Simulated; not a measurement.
# Hf: response to strain

Aim: deform Hf (zz strain of +1 %) and compute stress, forces and field gradients with LAPW, PAW and all-electron datasets made for the crystal.

Program: an electronic-structure code. Level of theory: DFT PBEsol, scalar-relativistic. These are calculated values, not measurements.

**1. The system as given**

Symmetry: Fm-3m, No. 225, cubic system. Conventional cell: a = 4.440 Å, b = 4.440 Å, c = 4.440 Å, α = 90.00°, β = 90.00°, γ = 90.00°. Hf (site symmetry m-3m) has 12 Hf at 3.14 Å as nearest neighbours.

Coordinates:

```
Hf
1.0
     0.00000    2.22000    2.22000
     2.22000    0.00000    2.22000
     2.22000    2.22000    0.00000
Hf
1
Direct
  0.00000 0.00000 0.00000
```

**2. The deformed structure**

Space group Fm-3m before, I4/mmm after.

**3. All-electron LAPW**

input.yaml reads:

```yaml
crystal:
  lattice:
    - [0.0, 2.22, 2.2422]
    - [2.22, 0.0, 2.2422]
    - [2.22, 2.22, 0.0]
  atoms:
    - { symbol: Hf, position: [0.0, 0.0, 0.0] }
kpoints:
  mp_grid: { grid: [16, 16, 16] }
  band_path:
    path:
      - [0.0, 0.0, 0.0]
      - [0.0, 0.5, 0.5]
      - [0.25, 0.75, 0.5]
      - [0.0, 0.5, 0.0]
      - [0.0, 0.0, 0.0]
      - [0.5, 0.5, 0.0]
      - [0.3725370062, 0.6274629938, 0.0]
      - [-0.3725370062, 0.3725370062, 0.0]
      - [0.0, 0.0, 0.0]
    npoints: 5
scf:
  occupations: { method: fermi_dirac, width: 0.03 }
hamiltonian:
  xc: pbesol
  pseudopotentials: { kind: all_electron, lapw: { basis_error: 0.00025 } }
output:
  forces: true
  stress: true
  eigenvalues: true
```

The run is started by

```
> dft run input.yaml --threads 1 --pin off --max-ram 3072MiB --backend cpu --events-out ev --progress --plain --runs-dir out
```

The program printed, cut to the lines that bear on the results:

```text
LAPW: plane waves up to 8.041 Å⁻¹, error target 2.5e-4 eV per atom; small_component_spin mean_spin; Hf in spheres of 1.570 Å, 36 of its electrons in bands, Dirac shells []
[...]
Pseudopotentials: kind: all_electron
Pseudopotential: Hf, LAPW, valence charge 36, Koelling and Harmon's equation, gaussian nucleus
Functional definition: PBEsol
[...]
Crystal: 1 atoms, lattice volume = 22.101 Å³
Basis set: ecut = 246.3263987236859 eV, 181 PW (Γ), exchange–correlation at level 2
Bands: 22, of which v1, the nominal top of the filled ones, is band 18 counted from 1 (17 counted from 0)
Symmetry: 16 space group operations
Space group: I4/mmm (ITA 139), of the structure as read, at distance tolerance 2.8e-5 Å
k-points: 349 of 4096
[...]
SCF iter   1: F=—  HF=-410126.970792 eV  |F-HF|=—  |Δ(HF+E_count)|=         —  Δρ=1.89e-2  dr2=5.65e-2  ethr=1.56e-4  ⟨swp⟩=2.9  Hψ=49025  notcnv=0
[...]
the basis was enlarged: its passes take 496.0 KiB over the memory plan, 1 of 1 planned eigensolver slots
[...]
SCF iter   8: F=-410126.858333 eV  HF=-410126.858333 eV  |F-HF|=1.36e-8  |Δ(HF+E_count)|=   8.50e-8  Δρ=9.69e-6  dr2=1.89e-8  ethr=2.87e-9  ⟨swp⟩=2.0  Hψ=23087  notcnv=0
[...]
NSCF: frozen V_eff on 41 k-points
SCF converged after 8 iterations
Free energy (F): -410126.858333 eV
[...]
E sigma→0 (E₀):  -410126.855496 eV
Entropy (-TS):   -0.005673 eV (-5.673 meV/atom)
Fermi energy:    20.152377 eV
[...]
--- Forces (eV/Å), atoms counted from 1 ---
  atom   1  Hf     0.00000000     0.00000000    -0.00000000
[...]
--- Stress (GPa, compression-positive) ---
       -2.540836       0.000000       0.000000
        0.000000      -2.540836       0.000000
        0.000000       0.000000      -2.689480
  P = ⅓ Tr σ = -2.5904 GPa (-25.904 kbar)
--- Band table (eV; the first three rows and the last of 349) ---
  k-point 0: bands = ["-180.7498", "-180.7482", "-180.7374", "-180.7359", "-180.7359", "-41.5053", "-9.7622", "-9.7622", "-9.7616", "8.5207", "8.5425", "8.5429", "8.5429", "8.6184", "8.6190", "8.6190", "12.9035", "21.4589", "21.5763", "21.5763", "24.2775", "24.4480"]
[...]
```

It took 27 s on 1 thread of Intel Xeon 6975P-C (Granite Rapids), shared host; peak memory 0.69 GiB.

In short: pressure -2.59 GPa; no gap.

**4. Frozen-core PAW**

input.yaml reads:

```yaml
crystal:
  lattice:
    - [0.0, 2.22, 2.2422]
    - [2.22, 0.0, 2.2422]
    - [2.22, 2.22, 0.0]
  atoms:
    - { symbol: Hf, position: [0.0, 0.0, 0.0] }
kpoints:
  mp_grid: { grid: [16, 16, 16] }
scf:
  occupations: { method: fermi_dirac, width: 0.03 }
hamiltonian:
  xc: pbesol
  pseudopotentials: { kind: paw }
output:
  forces: true
  stress: true
  eigenvalues: true
  efg: { contact_densities: true }
```

The run is started by

```
> dft run input.yaml --threads 1 --pin off --max-ram 3072MiB --backend cpu --events-out ev --progress --plain --runs-dir out
```

The program printed, cut to the lines that bear on the results:

```text
Hf: output.efg is read without spin–orbit coupling, which moves field gradients at and beside such atoms by some per cent and up to a factor of two; PAW files take it under magnetization.noncollinear and magnetization.spin_orbit
[...]
Pseudopotentials: kind: paw
Pseudopotential: Hf, paw, valence charge 26, recommended cutoff 420 eV (normal)
[... 1 set-up line as earlier in the session ...]
[...]
Crystal: 1 atoms, lattice volume = 22.101 Å³
Basis set: ecut = 420 eV, 411 PW (Γ), exchange–correlation on 48×48×48 points (8 copies of the dense FFT grid, shifted against one another)
Bands: 17, of which v1, the nominal top of the filled ones, is band 13 counted from 1 (12 counted from 0)
[... 2 set-up lines as earlier in the session ...]
k-points: 349 of 4096
[...]
SCF converged after 7 iterations
Free energy (F): -15597.951844 eV
[...]
E sigma→0 (E₀):  -15597.949010 eV
Entropy (-TS):   -0.005668 eV (-5.668 meV/atom)
Fermi energy:    19.829141 eV
[...]
--- Forces (eV/Å), atoms counted from 1 ---
  atom   1  Hf     0.00000000     0.00000000     0.00000000
[...]
--- Stress (GPa, compression-positive) ---
       -2.567460       0.000000       0.000000
        0.000000      -2.567460       0.000000
        0.000000      -0.000000      -2.715759
  P = ⅓ Tr σ = -2.6169 GPa (-26.169 kbar)
--- PAW observables at the nuclei: V_zz in 10²¹ V/m², potentials from the cell's mean, atoms counted from 1 ---
  atom   1  Hf V_zz =    -1.161609   η = 0.0000   by run symmetry: allowed
            electrostatic potential = -14183.806203 V   contact ρ = 7519146.828544 e/Å³
--- Band table (eV; the first three rows and the last of 349) ---
  k-point 0: bands = ["-41.8243", "-10.0845", "-10.0845", "-10.0838", "8.2053", "8.2268", "8.2272", "8.2272", "8.3029", "8.3035", "8.3035", "12.5812", "21.1364", "21.2538", "21.2538", "23.9546", "24.1250"]
[...]
```

Run time: 4.8 s. Hardware: 1 thread of Intel Xeon 6975P-C (Granite Rapids), shared host; peak memory 0.51 GiB.

This run gives: pressure -2.62 GPa; no gap; Vzz Hf -1.16 (η = 0.00) (10²¹ V/m²).

**5. All-electron PAW on datasets made for the crystal**

input.yaml, as its differences from that of step 4:

```diff
@@ -13,3 +13,3 @@
   xc: pbesol
-  pseudopotentials: { kind: paw }
+  pseudopotentials: { kind: all_electron, datasets: crystal }
 output:
```

The run is started by

```
> dft run input.yaml --threads 1 --pin off --max-ram 3072MiB --backend cpu --events-out ev --progress --plain --runs-dir out
```

The program printed, cut to the lines that bear on the results:

```text
[...]
band count auto-derived: 18 (N_el = 26.0; filled up to band 13; 17 by the electrons, moments and atoms)
Hf: output.efg is read without spin–orbit coupling, which moves field gradients at and beside such atoms by some per cent and up to a factor of two; PAW files take it under magnetization.noncollinear and magnetization.spin_orbit
[...]
[... 1 set-up line as earlier in the session ...]
Pseudopotential: Hf, paw, valence charge 26, recommended cutoff 400 eV (normal), Koelling and Harmon's equation, gaussian nucleus
[... 1 set-up line as earlier in the session ...]
[...]
Crystal: 1 atoms, lattice volume = 22.101 Å³
Basis set: ecut = 400 eV, 411 PW (Γ), exchange–correlation on 48×48×48 points (8 copies of the dense FFT grid, shifted against one another)
Bands: 18, of which v1, the nominal top of the filled ones, is band 13 counted from 1 (12 counted from 0)
[... 1 set-up line as earlier in the session ...]
[...]
Fermi energy:    20.152357 eV
[...]
  The terms above E_closure are by the made datasets' own strengths, without shells solved beside the bands.
--- Forces (eV/Å), atoms counted from 1 ---
  atom   1  Hf    -0.00000000     0.00000000     0.00000000
[...]
--- Stress (GPa, compression-positive) ---
       -2.541624       0.000000       0.000000
        0.000000      -2.541624       0.000000
        0.000000       0.000000      -2.690346
  P = ⅓ Tr σ = -2.5912 GPa (-25.912 kbar)
--- PAW observables at the nuclei: V_zz in 10²¹ V/m², potentials from the cell's mean, atoms counted from 1 ---
  atom   1  Hf V_zz =    -1.159785   η = 0.0000   by run symmetry: allowed
            electrostatic potential = -14181.112010 V   contact ρ = 7515634.303129 e/Å³
--- Band table (eV; the first three rows and the last of 349) ---
  k-point 0: bands = ["-41.5054", "-9.7622", "-9.7622", "-9.7616", "8.5205", "8.5425", "8.5430", "8.5430", "8.6183", "8.6189", "8.6189", "12.9034", "21.4589", "21.5762", "21.5762", "24.2775"]
[...]
```

Run time: 19 s. Hardware: 1 thread of Intel Xeon 6975P-C (Granite Rapids), shared host; peak memory 0.76 GiB.

In short: pressure -2.59 GPa; no gap; Vzz Hf -1.16 (η = 0.00) (10²¹ V/m²).

**6. Side by side**

Stress (GPa, compression positive):

| method | xx | yy | zz | yz | xz | xy |
| --- | --- | --- | --- | --- | --- | --- |
| LAPW | -2.54 | -2.54 | -2.69 | 0.00 | 0.00 | 0.00 |
| PAW | -2.57 | -2.57 | -2.72 | 0.00 | 0.00 | 0.00 |
| crystal datasets | -2.54 | -2.54 | -2.69 | 0.00 | 0.00 | 0.00 |

| method | pressure (GPa) | Vzz Hf (10²¹ V/m²) | SCF cycles, all passes |
| --- | --- | --- | --- |
| LAPW | -2.59 | – | 8 |
| PAW | -2.62 | -1.16 | 7 |
| crystal datasets | -2.59 | -1.16 | 9 |

**7. What came out**

| quantity | value |
| --- | --- |
| pressure | LAPW -2.59, PAW -2.62, crystal datasets -2.59 GPa |
| largest shear or deviatoric stress (LAPW) | 0.10 GPa |

**Reading.** The largest part of the stress beyond the pressure is 0.10 GPa in size, in the zz component. No run of the undeformed cell stands beside it, so the pressure holds what the given cell had before the change. PAW: stress within 0.03 GPa of LAPW. Crystal datasets: stress within 0.01 GPa of LAPW. Spin-orbit coupling is left out, though the cell holds Hf; in elements this heavy it can shift bands and gaps by tenths of an eV.
